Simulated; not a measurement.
# K3NiO2: a trial structure relaxed, part 3 of 4

Aim: relax K3NiO2 from this start, structure listed in a database for this formula (P4_2/mnm, No. 136), and see where it ends.

DFT PBE, scalar-relativistic, plane waves, PAW. The steps go on from the part before.

## Step 4: Full relaxation

The input, input.yaml:

```yaml
crystal:
  lattice:
    - [6.0970876041, 0.0, 0.0]
    - [0.0, 6.0970876041, 0.0]
    - [0.0, 0.0, 7.1132630326]
  atoms:
    - { symbol: K, position: [0.0, 0.5, 0.25] }
    - { symbol: K, position: [0.5, 0.0, 0.75] }
    - { symbol: K, position: [0.0, 0.5, 0.75] }
    - { symbol: K, position: [0.5, 0.0, 0.25] }
    - { symbol: K, position: [0.0, 0.0, 0.5] }
    - { symbol: K, position: [0.5, 0.5, 0.0] }
    - { symbol: Ni, position: [0.5, 0.5, 0.5], spin: 0.8 }
    - { symbol: Ni, position: [0.0, 0.0, 0.0], spin: 0.8 }
    - { symbol: O, position: [0.7045509178, 0.7045509178, 0.5] }
    - { symbol: O, position: [0.2954490822, 0.2954490822, 0.5] }
    - { symbol: O, position: [0.7954490822, 0.2045509178, 0.0] }
    - { symbol: O, position: [0.2045509178, 0.7954490822, 0.0] }
basis:
  ecutwfc: 420
kpoints:
  mp_grid: { grid: [6, 6, 6] }
hamiltonian:
  xc: pbe
scf:
  occupations: { method: gaussian, width: 0.1 }
output:
  forces: true
  stress: true
  eigenvalues: true
  populations: true
magnetization:
  spin_polarized: true
relax:
  adjacent_minimum: "off"
  f_tol: 0.01
  max_steps: 80
  cell: { stress_tol: 0.05 }
```

Command:

```bash
$ dft run input.yaml --threads 1 --pin off --max-ram 2560MiB --backend cpu --events-out ev --progress --plain --runs-dir out
```

The program printed:

```text
Warning: RAYON_NUM_THREADS=1 ignored (pool sized by the plan → 1); use --threads N
Engine: dft, aarch64-unknown-linux-gnu
Pseudopotentials: kind: paw
Pseudopotential: K, paw, valence charge 9, recommended cutoff 420 eV (normal), K.paw
Pseudopotential: Ni, paw, valence charge 18, recommended cutoff 420 eV (normal), Ni.paw
Pseudopotential: O, paw, valence charge 6, recommended cutoff 420 eV (normal), O.paw
Functional definition: PBE
  parameter kappa = 0.804
  parameter beta = 0.06672455060314922
  exchange = pbe_x(kappa = kappa, mu = beta*pi^2/3)
  correlation = pbe_c(beta = beta)
Crystal: 12 atoms, lattice volume = 264.432 Å³
Basis set: ecut = 420 eV, 5171 PW (Γ), exchange–correlation on 90×90×96 points (8 copies of the dense FFT grid, shifted against one another)
Bands: 70, of which v1, the nominal top of the filled ones, is band 57 counted from 1 (56 counted from 0)
Symmetry: 16 space group operations
Space group: P42/mnm (ITA 136), of the structure as read, at distance tolerance 6.4e-5 Å
Magnetic group: BNS 136.495 (UNI 1155), of the structure as read, at distance tolerance 6.4e-5 Å
k-points: 40 of 216
Non-local potential: K, projectors of the file, l = 0: 3, l = 1: 2, l = 2: 2
Non-local potential: Ni, projectors of the file, l = 0: 3, l = 1: 2, l = 2: 3, l = 3: 1
Non-local potential: O, projectors of the file, l = 0: 2, l = 1: 2, l = 2: 1
PAW form: soft (Blöchl's): semilocal exchange-correlation on the pseudo side does not see the compensation charge
PAW one-centre angular grid: K, 110 points (default); XC on 64 Gauss nodes
PAW one-centre angular grid: Ni, 590 points (default); XC on 64 Gauss nodes
PAW one-centre angular grid: O, 110 points (default); XC on 64 Gauss nodes
Initial density: superposition of atomic densities (chi_scale 0.1, normalization cell, long waves kept (reshape's long-wave potential 0.01 eV rms))
Starting moments: Σ|m| = 1.6 μB on 2 of 12 sites
Initial wavefunctions: pseudopotential atomic-orbital guess
Functional: x = pbe(κ = 0.804, μ = 0.2195149727645171), c = pbe(β = 0.06672455060314922)
SCF iter   1: F=—  HF=-23180.118680 eV  |F-HF|=—  |Δ(HF+E_count)|=         —  Δρ=5.68e-2 (↑4.67e-2 ↓5.68e-2)  dr2=2.42e1  dr2_m=3.16e-1  M=2.007 μB ∫|m|=2.280 μB  β_m=0.30  ethr=3.10e-3  ⟨swp⟩=8.5  Hψ=23314  notcnv=0
Mixer restart at iter 1: flushing history
preconditioner: auto → Kerker (q_TF=auto, 2.371 Å⁻¹)  [metal: Δε(μ)=0.003 eV  Ē_g=11.861 eV  σ=0.100 eV  W_gap=0.02  n_scr=64 (ndim 8)  ℏωp=21.2 eV  f_vac=0.000  D(μ)=15.76/eV (n_scr^D=154)]
spin=Collinear: Kerker preconditioning applied to the charge; magnetization (m = ρ↑ − ρ↓) channel mixes plain (no charge-response kernel on spin).
SCF iter   2: F=—  HF=-23177.234238 eV  |F-HF|=—  |Δ(HF+E_count)|=    2.88e0  Δρ=2.59e-2 (↑1.83e-2 ↓2.59e-2)  dr2=3.31e0  dr2_m=2.05e-1  M=2.000 μB ∫|m|=2.266 μB  β_m=0.37  ethr=3.10e-3  ⟨swp⟩=3.0  Hψ=10992  notcnv=0  defer=446
SCF iter   3: F=—  HF=-23177.521023 eV  |F-HF|=—  |Δ(HF+E_count)|=   2.87e-1  Δρ=1.31e-2 (↑1.11e-2 ↓1.31e-2)  dr2=1.07e0  dr2_m=6.46e-2  M=2.000 μB ∫|m|=2.291 μB  β_m=0.63  ethr=2.91e-3  ⟨swp⟩=2.8  Hψ=8457  notcnv=0  defer=460
SCF iter   4: F=—  HF=-23178.313224 eV  |F-HF|=—  |Δ(HF+E_count)|=   7.92e-1  Δρ=9.43e-3 (↑9.43e-3 ↓8.04e-3)  dr2=4.06e-1  dr2_m=3.85e-3  M=2.000 μB ∫|m|=2.360 μB  β_m=0.54  ethr=9.37e-4  ⟨swp⟩=2.9  Hψ=11374  notcnv=0  defer=464
SCF iter   5: F=—  HF=-23178.176051 eV  |F-HF|=—  |Δ(HF+E_count)|=   1.37e-1  Δρ=5.60e-3 (↑3.47e-3 ↓5.60e-3)  dr2=2.28e-1  dr2_m=6.96e-3  M=2.000 μB ∫|m|=2.353 μB  β_m=0.62  ethr=3.56e-4  ⟨swp⟩=2.9  Hψ=11836  notcnv=0  defer=466
SCF iter   6: F=—  HF=-23178.197838 eV  |F-HF|=—  |Δ(HF+E_count)|=         —  Δρ=1.38e-3 (↑1.21e-3 ↓1.38e-3)  dr2=2.40e-2  dr2_m=7.26e-4  M=2.000 μB ∫|m|=2.364 μB  β_m=0.62  ethr=2.00e-4  ⟨swp⟩=2.1  Hψ=7598  notcnv=0  defer=466
Mixer restart at iter 6: flushing history
SCF iter   7: F=—  HF=-23178.202842 eV  |F-HF|=—  |Δ(HF+E_count)|=   5.00e-3  Δρ=1.08e-3 (↑8.59e-4 ↓1.08e-3)  dr2=1.15e-2  dr2_m=3.82e-4  M=2.000 μB ∫|m|=2.367 μB  β_m=0.79  ethr=2.10e-5  ⟨swp⟩=1.1  Hψ=6496  notcnv=0  defer=460
SCF iter   8: F=—  HF=-23178.211974 eV  |F-HF|=—  |Δ(HF+E_count)|=   9.13e-3  Δρ=1.57e-3 (↑1.33e-3 ↓1.57e-3)  dr2=1.75e-2  dr2_m=1.52e-4  M=2.000 μB ∫|m|=2.367 μB  β_m=0.60  ethr=1.01e-5  ⟨swp⟩=2.0  Hψ=10650  notcnv=0  defer=464
SCF iter   9: F=—  HF=-23178.210611 eV  |F-HF|=—  |Δ(HF+E_count)|=   1.36e-3  Δρ=5.22e-4 (↑2.08e-4 ↓5.22e-4)  dr2=1.12e-3  dr2_m=1.07e-4  M=2.000 μB ∫|m|=2.372 μB  β_m=0.62  ethr=1.01e-5  ⟨swp⟩=2.1  Hψ=10394  notcnv=0  defer=463
SCF iter  10: F=—  HF=-23178.211001 eV  |F-HF|=—  |Δ(HF+E_count)|=   3.90e-4  Δρ=3.82e-4 (↑1.26e-4 ↓3.82e-4)  dr2=3.09e-4  dr2_m=9.02e-5  M=2.000 μB ∫|m|=2.371 μB  β_m=0.81  ethr=9.82e-7  ⟨swp⟩=2.0  Hψ=7319  notcnv=0  defer=463
SCF iter  11: F=—  HF=-23178.211146 eV  |F-HF|=—  |Δ(HF+E_count)|=   1.45e-4  Δρ=2.54e-4 (↑1.01e-4 ↓2.54e-4)  dr2=1.62e-4  dr2_m=2.51e-5  M=2.000 μB ∫|m|=2.371 μB  β_m=0.90  ethr=2.71e-7  ⟨swp⟩=2.0  Hψ=10240  notcnv=0  defer=464
SCF iter  12: F=—  HF=-23178.211188 eV  |F-HF|=—  |Δ(HF+E_count)|=   4.19e-5  Δρ=1.27e-4 (↑2.86e-5 ↓1.27e-4)  dr2=2.10e-5  dr2_m=9.75e-6  M=2.000 μB ∫|m|=2.371 μB  β_m=0.95  ethr=1.42e-7  ⟨swp⟩=2.0  Hψ=7351  notcnv=0  defer=464
SCF iter  13: F=—  HF=-23178.211228 eV  |F-HF|=—  |Δ(HF+E_count)|=   4.03e-5  Δρ=1.11e-4 (↑5.28e-5 ↓1.11e-4)  dr2=4.21e-5  dr2_m=4.11e-6  M=2.000 μB ∫|m|=2.372 μB  β_m=0.95  ethr=1.84e-8  ⟨swp⟩=2.0  Hψ=10240  notcnv=0  defer=464
SCF iter  14: F=—  HF=-23178.211231 eV  |F-HF|=—  |Δ(HF+E_count)|=   3.21e-6  Δρ=1.30e-5 (↑1.13e-5 ↓1.30e-5)  dr2=2.36e-6  dr2_m=3.06e-8  M=2.000 μB ∫|m|=2.372 μB  β_m=0.98  ethr=1.84e-8  ⟨swp⟩=2.0  Hψ=10240  notcnv=0  defer=464
SCF iter  15: F=—  HF=-23178.211233 eV  |F-HF|=—  |Δ(HF+E_count)|=   1.51e-6  Δρ=1.55e-5 (↑1.23e-5 ↓1.55e-5)  dr2=1.60e-6  dr2_m=1.51e-8  M=2.000 μB ∫|m|=2.372 μB  β_m=0.99  ethr=2.07e-9  ⟨swp⟩=2.0  Hψ=9260  notcnv=0  defer=464
SCF iter  16: F=—  HF=-23178.211232 eV  |F-HF|=—  |Δ(HF+E_count)|=   5.30e-8  Δρ=5.59e-6 (↑3.14e-6 ↓5.59e-6)  dr2=1.64e-7  dr2_m=8.77e-9  M=2.000 μB ∫|m|=2.372 μB  β_m=0.99  ethr=1.40e-9  ⟨swp⟩=2.0  Hψ=7360  notcnv=0  defer=464
SCF iter  17: F=—  HF=-23178.211233 eV  |F-HF|=—  |Δ(HF+E_count)|=   2.54e-8  Δρ=1.81e-6 (↑1.33e-6 ↓1.81e-6)  dr2=2.50e-8  dr2_m=7.70e-10  M=2.000 μB ∫|m|=2.372 μB  β_m=1.00  ethr=1.44e-10  ⟨swp⟩=2.0  Hψ=8737  notcnv=0  defer=464
SCF iter  18: F=-23178.211233 eV  HF=-23178.211233 eV  |F-HF|=7.69e-9  |Δ(HF+E_count)|=   5.99e-9  Δρ=1.22e-6 (↑1.16e-6 ↓1.22e-6)  dr2=9.84e-9  dr2_m=1.69e-10  M=2.000 μB ∫|m|=2.372 μB  ethr=2.19e-11  ⟨swp⟩=10.0  Hψ=24681  notcnv=0
SCF 1 converged in 18 iterations: F = -23178.211233 eV  dr2 = 9.84e-9
relax step   1: F+E_penalty+E_count = -23178.21123252 eV  Δ(F+E_penalty+E_count) = +0.000e0 eV  max|allowed force component| = 2.534e-2 eV/Å  Δτ_max = 0.0000 Å  P = +0.060 GPa  Ω = 264.432 Å³  (18 SCF iters, dr2 threshold 1.00e-7 eV, accepted)
[... 17 lines left out ...]
relax step   2: F+E_penalty+E_count = -23178.21102577 eV  Δ(F+E_penalty+E_count) = +2.067e-4 eV  max|allowed force component| = 1.323e-2 eV/Å  Δτ_max = 0.0011 Å  P = +0.023 GPa  Ω = 264.746 Å³  energy of the carried Pulay correction = -3.792e-4 eV  (9 SCF iters, dr2 threshold 4.01e-8 eV, accepted)
[... 14 lines left out ...]
relax step   3: F+E_penalty+E_count = -23178.21104239 eV  Δ(F+E_penalty+E_count) = -1.662e-5 eV  max|allowed force component| = 9.100e-4 eV/Å  Δτ_max = 0.0009 Å  P = +0.010 GPa  Ω = 264.756 Å³  energy of the carried Pulay correction = -3.922e-4 eV  (9 SCF iters, dr2 threshold 1.09e-8 eV, accepted)
[... 14 lines left out ...]
relax step   4: F+E_penalty+E_count = -23178.21139227 eV  Δ(F+E_penalty+E_count) = -3.499e-4 eV  max|allowed force component| = 8.728e-4 eV/Å  Δτ_max = 0.0000 Å  P = +0.012 GPa  Ω = 264.756 Å³  stress off target by 1.67e-2 GPa  SCF on the basis re-selected at this cell (its energy is not comparable with the rows above)  (9 SCF iters)
basis re-selected at this cell: Δ(F+E_penalty+E_count) = -3.499e-4 eV, ΔP = +0.002 GPa vs the last step (what re-selecting the basis moved, of the pressure what is left beyond the Pulay correction that the steps carried, after the strain that the cell walked since its last selection, with what the two solves' SCF thresholds leave and, on support functions, any second-order correction that the steps lacked; it is no measure of the basis error at this ecutwfc). This SCF's stress stands 1.67e-2 GPa from its target on what of the cell is left free (relax.cell.stress_tol is 5.00e-2 GPa) and its largest allowed force component is 8.73e-4 eV/Å (relax.f_tol is 1.00e-2 eV/Å): within both
an SCF from antiferromagnetic starting moments (0.00, 0.00, 0.00, 0.00, 0.00, 0.00, -0.80, 0.80, 0.00, 0.00, 0.00, 0.00 Bohr magnetons, atom by atom) was not made, so that it is not known whether that order lies lower: the deck asks for what bars it, or types moments that do (magnetization.spin_polarized, in the input reference, names some of the keys), or the run goes by scf.lower_state_search: light, the default, which as a rule tries one only behind a close that has lost an order of both signs, or on which an open d or half-filled 4f shell of a PAW file has lost a moment that was set nearer to Hund's than to what is left; or, under a Hubbard U, one that names an f shell that the input leaves bare beside given moments, or a larger moment for a shell of low spin that is given one. standard, with a start from the atoms, tries one behind each close (in a relaxation, ahead of its steps or at their end). To set out from that order, type those moments (crystal.atoms[].spin; where shells were raised to Hund's moment, beside crystal.symmetry.detect: false) under scf.lower_state_search: light. The bands of the close that named these starting moments, or of the one ahead of a search that led to it (under cold or Methfessel-Paxton smearing those of the Gaussian ahead of it) read a cost of +4.99 meV for the turn to them, carried on from a small turn (+4.99 by the pairs of d shells alone)
SCF converged after 9 iterations
Magnetization: 2.0000 μB (58.0000 up, 56.0000 down)
Absolute magnetization: 2.3733 μB (∫|ρ↑−ρ↓|, with the PAW one-centre terms)
Spin contamination: 0.0162 ħ² per cell (⟨S²⟩ above its minimum at these occupations)
Per-site moments (μB) at R_I (Å): [(-0.0008312760659529802, 1.1645508947655225), (-0.0008312760659531133, 1.1645508947655225), (-0.0008312760659529518, 1.1645508947655225), (-0.0008312760659530997, 1.1645508947655225), (-0.0020524746763702167, 1.049597423971491), (-0.0020524746763701533, 1.0495974239714916), (0.7297080431101631, 0.7281026717421312), (0.7297080431101635, 0.7281026717421314), (0.11423868572924503, 0.728102671742132), (0.11423868572924488, 0.7281026717421312), (0.1142386857292447, 0.7281026717421314), (0.11423868572924484, 0.7281026717421314)]
Free energy (F): -23178.211392 eV
Harris-Foulkes:  -23178.211392 eV  (|F-HF|=3.64e-11)
Internal energy: -23178.117456 eV  (E = F + TS)
E sigma→0 (E₀):  -23178.164424 eV
Entropy (-TS):   -0.093936 eV (-7.828 meV/atom)
Fermi energy:    6.431513 eV
--- Per-component energies (eV) ---
  E_band       = -1602.226706
  E_kinetic    = 2783.198541
  E_local      = -16222.314180  (includes V_loc(G=0)·N_el)
  E_nonlocal   = 1540.880501
  E_hartree    = 6620.696556
  E_xc         = -1275.468289
  E_vxc        = -1583.865975  (∫ρ·V_xc dr)
  E_paw        = -8579.632952  (= ΣΔE_a)
  E_vpaw       = -1361.528516  (= ΣTr[D̂ρ^β])
  E_aug_tail   = 0.010551  (compensation charges beyond the density's cutoff)
  E_ewald      = -8045.488184
  E_smearing   = -0.093936  (= −TS)
  E_closure    = 0.000000  (closes the sum)
  Σ components = -23178.211392   (vs F -23178.211392, Δ=0.00e0)
--- Forces (eV/Å), atoms counted from 1 ---
  atom   1  K      0.00000000    -0.00000000     0.00000000
  atom   2  K      0.00000000    -0.00000000     0.00000000
  atom   3  K     -0.00000000     0.00000000    -0.00000000
  atom   4  K     -0.00000000     0.00000000    -0.00000000
  atom   5  K     -0.00000000     0.00000000     0.00000000
  atom   6  K     -0.00000000    -0.00000000     0.00000000
  atom   7  Ni    -0.00000000     0.00000000     0.00000000
  atom   8  Ni     0.00000000     0.00000000     0.00000000
  atom   9  O      0.00087282     0.00087282    -0.00000000
  atom  10  O     -0.00087282    -0.00087282     0.00000000
  atom  11  O     -0.00087282     0.00087282    -0.00000000
  atom  12  O      0.00087282    -0.00087282     0.00000000
  max |Σ_I F_I| component: 7.59e-19 eV/Å
--- Stress (GPa, compression-positive) ---
        0.016711      -0.000000       0.000000
       -0.000000       0.016711       0.000000
        0.000000       0.000000       0.002716
  P = ⅓ Tr σ = 0.0120 GPa (0.120 kbar)
--- Band table (eV; the first three rows and the last of 80) ---
  k-point 0 ↑: bands = ["-97.2893", "-97.2893", "-58.4717", "-58.4717", "-57.4809", "-57.4809", "-57.0577", "-57.0577", "-25.1571", "-25.1489", "-24.5974", "-24.5942", "-24.5614", "-24.5518", "-11.5906", "-11.4897", "-11.3631", "-11.3631", "-8.8932", "-8.8932", "-8.7251", "-8.7190", "-8.4460", "-8.4460", "-8.3571", "-8.1859", "-8.1387", "-8.1387", "-8.0436", "-8.0436", "-8.0280", "-8.0280", "-7.9660", "-7.9660", "-7.8925", "-7.8859", "1.0313", "1.0921", "2.1181", "2.1807", "2.1807", "2.4226", "2.8263", "3.2370", "3.2370", "3.2530", "3.3356", "3.3356", "4.1008", "4.3573", "4.8333", "4.8586", "4.8834", "4.8834", "5.3716", "5.3716", "5.4943", "5.6759", "7.2791", "8.5680", "8.6392", "8.6392", "9.1127", "9.2287", "9.9183", "9.9288", "10.5609", "10.9331", "10.9331", "11.2212"]
[... 3 lines left out ...]
--- Relaxed structure (3 steps of the walk, 3 accepted, 1 SCFs on fresh bases) ---
  F+E_penalty+E_count = -23178.21139227 eV   max|allowed force component| = 8.728e-4 eV/Å   (the final SCF, on the basis selected at the relaxed cell)
  cell:  # Å, volume = 264.7564 Å³
    - [6.094660812582193, -6.860508008661956e-35, -3.373083104258795e-34]
    - [-6.860508008661956e-35, 6.094660812582193, -7.432217009383784e-35]
    - [-5.002449650105819e-34, -8.670912726850088e-35, 7.127666268228839]
  atoms:
    - { symbol: K, position: [-1.4818580100391057e-21, 0.5, 0.25] }
    - { symbol: K, position: [0.5, -4.445574030117381e-21, 0.7500000000000001] }
    - { symbol: K, position: [-1.4818580100390999e-21, 0.5, 0.7500000000000001] }
    - { symbol: K, position: [0.5, -4.4455740301173866e-21, 0.25] }
    - { symbol: K, position: [-1.481858010039061e-21, -4.445574030117373e-21, 0.5] }
    - { symbol: K, position: [0.5, 0.5, 1.1975398196185152e-36] }
    - { symbol: Ni, position: [0.5, 0.5, 0.5] }
    - { symbol: Ni, position: [-1.4818580100392598e-21, -4.445574030117554e-21, -2.4383761570944397e-35] }
    - { symbol: O, position: [0.7047878248692587, 0.7047878248692587, 0.5] }
    - { symbol: O, position: [0.29521217513074144, 0.29521217513074144, 0.5] }
    - { symbol: O, position: [0.7952121751307414, 0.20478782486925862, -4.302109471582607e-36] }
    - { symbol: O, position: [0.20478782486925862, 0.7952121751307414, -7.263459089921678e-36] }
--- Löwdin populations: 12 sites ---
  site symbol       q [e]    m [muB]
     0      K      8.2751    -0.0110
     1      K      8.2751    -0.0110
     2      K      8.2751    -0.0110
     3      K      8.2751    -0.0110
     4      K      8.2283    -0.0132
     5      K      8.2283    -0.0132
     6     Ni     17.5836     0.7333
     7     Ni     17.5836     0.7333
     8      O      7.0908     0.1618
     9      O      7.0908     0.1618
    10      O      7.0908     0.1618
    11      O      7.0908     0.1618
  spilling = 0.008005 (of n_electrons = 114.000000)
```

It took 9.7 min on 1 thread of Arm Neoverse V1, shared host; peak memory 1.2 GiB.

Relaxation path:

```csv
step,energy from step 1 (eV/cell),largest force component (eV/Å),pressure (GPa),volume (Å³)
1,0.0000,0.0253,0.06,264.43
2,0.0002,0.0132,0.02,264.75
3,0.0002,0.0009,0.01,264.76
4,-0.0002,0.0009,0.01,264.76
```

Step 1 is the start. Step 4 repeats the geometry before it on a plane-wave basis chosen anew for that cell, so its energy need not be comparable with the rows above.

|  | before | after | change |
| --- | --- | --- | --- |
| a (Å) | 6.097 | 6.095 | 0.0 % |
| b (Å) | 6.097 | 6.095 | 0.0 % |
| c (Å) | 7.113 | 7.128 | +0.2 % |
| volume (Å³/atom) | 22.04 | 22.06 | +0.1 % |
| shortest distance (Å) | 1.764 | 1.765 | +0.1 % |
| space group (0.01 Å) | P4_2/mnm | P4_2/mnm | same |

Forces and stress were held to the start's 16 operations: a distortion of lower symmetry was not tested.

By site:

| atom | moment in the atom's sphere (μB) | Löwdin electrons |
| --- | --- | --- |
| K1 | 0.00 | 8.28 |
| K2 | 0.00 | 8.28 |
| K3 | 0.00 | 8.28 |
| K4 | 0.00 | 8.28 |
| K5 | 0.00 | 8.23 |
| K6 | 0.00 | 8.23 |
| Ni7 | 0.73 | 17.58 |
| Ni8 | 0.73 | 17.58 |
| O9 | 0.11 | 7.09 |
| O10 | 0.11 | 7.09 |
| O11 | 0.11 | 7.09 |
| O12 | 0.11 | 7.09 |

The Löwdin counts miss 0.91 of the 114 electrons, which the atomic orbitals do not span, so they are no charges.

[end of part 3 of 4]
